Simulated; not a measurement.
**SiO2 (P3_121): relaxation of cell and ions, by script**

A script is to give a relaxation of cell and ions; the system is SiO2 (P3_121).

All numbers are computed with the Python package of the program. Level of theory: DFT PBE, plane waves, PAW.

### Step 1. Starting point

Symmetry: P3_121, No. 152, trigonal system. Conventional cell: a = 4.916 Å, b = 4.916 Å, c = 5.409 Å, α = 90.00°, β = 90.00°, γ = 120.00°. Around Si (site symmetry 2) lie 4 O at 1.61 Å. Around O (site symmetry 1) lie 2 Si at 1.61 Å.

No structure file is read: the coordinates are typed or built in the script.

### Step 2. The script

File sio2.py:

```python
'''Cell relaxation of SiO2.'''

import warnings

import dft as az
from ase import Atoms
from ase.neighborlist import neighbor_list
import matplotlib.pyplot as plt
import numpy as np

def edges_and_angles(cell):
    cell = np.asarray(cell)
    a, b, c = np.linalg.norm(cell, axis=1)
    cosines = cell[1] @ cell[2] / (b * c), cell[0] @ cell[2] / (a * c), cell[0] @ cell[1] / (a * b)
    return (a, b, c, *np.degrees(np.arccos(cosines)))

warnings.simplefilter('ignore', az.DeckWarning)

lattice = az.Lattice.of(
    [4.9158, 0.0, 0.0],
    [-2.4579, 4.257208, 0.0],
    [0.0, 0.0, 5.4091],
)
sites = [
    ('Si', [0.5303, 0.0, 1 / 3]),
    ('Si', [0.0, 0.5303, 2 / 3]),
    ('Si', [0.4697, 0.4697, 0.0]),
    ('O', [0.1462, 0.4142, 0.881]),
    ('O', [0.5858, 0.732, 0.214333]),
    ('O', [0.268, 0.8538, 0.547667]),
    ('O', [0.4142, 0.1462, 0.119]),
    ('O', [0.732, 0.5858, 0.785667]),
    ('O', [0.8538, 0.268, 0.452333]),
]
system = az.Crystal(lattice=lattice)
for symbol, position in sites:
    system = system.atom(symbol, position)

# a pressure is positive in compression
setup = (
    system.calculation()
    .functional(az.Functional.PBE)
    .pseudopotentials('paw')
    .kpoints(6, 6, 4)
    .occupations('fixed')
    .relax(force_tolerance=0.01, pressure=-2)
    .band_table()
)
steps = []


def collect(event):
    if event['event'] == 'relax_step':
        steps.append(event['data'])


result = setup.session().plan().execute(on_event=collect)
data = result.report
print('step   energy (eV)     max comp. (eV/A)   P (GPa)  SCF')
for s in steps:
    print(f'{s["step"]:4d} {s["lagrangian_ev"]:15.5f} {s["allowed_force_max_ev_ang"]:12.4f} {s["pressure_gpa"]:10.3f} {s["n_scf"]:5d}')

first, last = steps[0], steps[-1]
symbols = [site.symbol for site in result.lattice.sites]
print(f'energy gained {first["lagrangian_ev"] - last["lagrangian_ev"]:.4f} eV in {len(steps) - 1} steps')
for label, vectors in (('before', first['cell_ang']), ('after', result.lattice.cell_ang)):
    print(label, 'a b c (A) {:.4f} {:.4f} {:.4f}  angles {:.2f} {:.2f} {:.2f}'.format(*edges_and_angles(vectors)), f' V = {abs(np.linalg.det(vectors)):.3f} A^3')
print('final stress xx yy zz (GPa, compression positive):', np.round(np.diag(data['stress_gpa']), 3) + 0.0)

fig, (top, bottom) = plt.subplots(2, 1, sharex=True, figsize=(4.5, 4))
top.plot([s['lagrangian_ev'] - last['lagrangian_ev'] for s in steps], 'o-')
top.set_ylabel('E - E(final) (eV)')
bottom.semilogy([max(s['allowed_force_max_ev_ang'], 1e-6) for s in steps], 's-')
bottom.set(xlabel='step', ylabel='largest force (eV/A)')
fig.tight_layout()
fig.savefig('relax.png', dpi=100)

final = Atoms(symbols, positions=last['positions_ang'], cell=result.lattice.cell_ang, pbc=True)
i, j, d = neighbor_list('ijd', final, 4.5)
print('neighbours within 1.2 times the shortest distance of each atom (A)')
for atom in range(len(final)):
    near = [m for m in np.argsort(d) if i[m] == atom]
    shell = [m for m in near if d[m] < 1.2 * d[near[0]]]
    print(f'{symbols[atom]}{atom} ({len(shell)}):', ', '.join(f'{symbols[j[m]]} {d[m]:.3f}' for m in shell))

for key in ('converged', 'n_iterations', 'n_electrons', 'n_kpoints', 'n_pw', 'n_symmetry_ops', 'free_energy_ev', 'fermi_energy_ev'):
    print(f'{key:18s} {data[key]}')

# direct or indirect, as far as the mesh can tell
levels = np.array(data['eigenvalues_ev'])
filled = round(data['n_electrons'] / 2)
top, bottom = levels[:, filled - 1], levels[:, filled]
print('top of band', filled, 'at k =', data['kpoints_frac'][top.argmax()], f'{top.max():.4f} eV')
print('bottom of band', filled + 1, 'at k =', data['kpoints_frac'][bottom.argmin()], f'{bottom.min():.4f} eV')
print(f'gap by band count {bottom.min() - top.max():.3f} eV, least direct gap {(bottom - top).min():.3f} eV')
```

### Step 3. Launch

On the command line:

```
> python sio2.py
```

The program printed:

```text
step   energy (eV)     max comp. (eV/A)   P (GPa)  SCF
   1     -5322.12008       0.3449      7.124     6
   2     -5322.18546       0.1615      2.530     5
   3     -5322.17520       0.0926     -2.101     6
   4     -5322.14748       0.1369     -1.406     6
   5     -5322.13739       0.0079     -2.008     5
   6     -5322.13456       0.0010     -2.004     6
   7     -5322.20820       0.0010     -1.035     6
   8     -5322.18438       0.0044     -1.790     6
   9     -5322.17202       0.0054     -2.111     6
  10     -5322.16468       0.0383     -2.261     6
  11     -5322.16607       0.0115     -2.119     5
  12     -5322.16784       0.0009     -1.984     6
  13     -5322.16647       0.0041     -2.063     8
  14     -5322.16715       0.0013     -2.004     5
  15     -5322.18115       0.0013     -1.947     6
  16     -5322.18025       0.0019     -2.006     5
  17     -5322.18042       0.0019     -2.005     4
energy gained 0.0603 eV in 16 steps
before a b c (A) 4.9158 4.9158 5.4091  angles 90.00 90.00 120.00  V = 113.199 A^3
after a b c (A) 5.1348 5.1348 5.6069  angles 90.00 90.00 120.00  V = 128.028 A^3
final stress xx yy zz (GPa, compression positive): [-2.007 -2.007 -2.002]
neighbours within 1.2 times the shortest distance of each atom (A)
Si0 (4): O 1.629, O 1.629, O 1.629, O 1.629
Si1 (4): O 1.629, O 1.629, O 1.629, O 1.629
Si2 (4): O 1.629, O 1.629, O 1.629, O 1.629
O3 (2): Si 1.629, Si 1.629
O4 (2): Si 1.629, Si 1.629
O5 (2): Si 1.629, Si 1.629
O6 (2): Si 1.629, Si 1.629
O7 (2): Si 1.629, Si 1.629
O8 (2): Si 1.629, Si 1.629
converged          True
n_iterations       4
n_electrons        48.0
n_kpoints          24
n_pw               2557
n_symmetry_ops     6
free_energy_ev     -5322.180421111176
fermi_energy_ev    1.516149013180686
top of band 24 at k = [0.0, -0.5, 0.0] 1.5161 eV
bottom of band 25 at k = [0.0, 0.0, 0.0] 6.9845 eV
gap by band count 5.468 eV, least direct gap 5.658 eV
```

Run time: 2.3 min. Hardware: 1 thread of AMD EPYC 7R32 (Zen 2), shared host; peak memory 0.54 GiB.

### Step 4. The run's own record

The report of the run holds:

```csv
item,value
SCF cycles in all,97
k-points solved,24
plane waves,2557
bands,33
valence electrons,48
free energy (eV),-5322.18042
Fermi level (eV),1.516
"lowest empty less highest filled level on the mesh, by band count (eV)",5.468
pressure (GPa; positive when compressed),-2.01
```

### Step 5. Path of the relaxation

Step by step:

```csv
step,E - E(step 1) (eV/cell),largest force component (eV/Å),pressure (GPa),volume (Å³)
1,0.0000,0.3449,7.12,113.20
2,-0.0654,0.1615,2.53,116.22
3,-0.0551,0.0926,-2.10,119.90
4,-0.0274,0.1369,-1.41,123.65
5,-0.0173,0.0079,-2.01,124.50
6,-0.0145,0.0010,-2.00,124.69
7,-0.0881,0.0010,-1.03,124.69
8,-0.0643,0.0044,-1.79,126.74
9,-0.0519,0.0054,-2.11,127.61
10,-0.0446,0.0383,-2.26,128.09
11,-0.0460,0.0115,-2.12,128.02
12,-0.0478,0.0009,-1.98,127.93
13,-0.0464,0.0041,-2.06,128.01
14,-0.0471,0.0013,-2.00,127.97
15,-0.0611,0.0013,-1.95,127.97
16,-0.0602,0.0019,-2.01,128.03
17,-0.0603,0.0019,-2.01,128.03
```

Step 1 is the start. Steps 7, 15, 17 each repeat the geometry before them on a plane-wave basis chosen anew, so the energy can jump there without any move.

«Before» is this run's own start.

|  | before | after | change |
| --- | --- | --- | --- |
| a (Å) | 4.916 | 5.135 | +4.5 % |
| b (Å) | 4.916 | 5.135 | +4.5 % |
| c (Å) | 5.409 | 5.607 | +3.7 % |
| volume (Å³/atom) | 12.58 | 14.23 | +13.1 % |
| shortest distance (Å) | 1.607 | 1.629 | +1.3 % |
| space group (0.01 Å) | P3_121 | P6_422 | changed |

Forces and stress were held to the start's 6 operations: a distortion of lower symmetry was not tested.

Under a set pressure the enthalpy E + pV is minimised, so E itself may rise.

### Step 6. What came out

```
                    quantity                                                                       value
                 free energy                                           -5322.1804 eV (-591.3534 eV/atom)
     moves of the relaxation                                                                          13
last largest force component                                                                 0.0019 eV/Å
   relaxed conventional cell  a = 5.135 Å, b = 5.135 Å, c = 5.607 Å, α = 90.00°, β = 90.00°, γ = 120.00°
      space group at the end                                                                      P6_422
```

The volume grew by 13.1 % over 13 moves under the -2 GPa asked, and within 0.02 Å the space group became P6_422. What to keep in mind:
- Part of the cell is held or a pressure is applied, so the end point needn't be the zero-pressure lattice.
- At a fixed pressure a relaxation lowers the enthalpy F + PV, while F alone can rise.
- With fixed filling the reported Fermi level is the top filled level among the k-points of the SCF.
- The zero of the levels is a convention of the potentials, so an absolute Fermi energy is no work function.
- Energies along a relaxation are free energies. Rows at an unchanged volume are solved on a plane-wave basis chosen afresh for that cell, so the energy jumps there and such rows are no steps of the walk.
- The cell relaxed to the group P6_422; tensors and edges are in the axes of the typed cell.
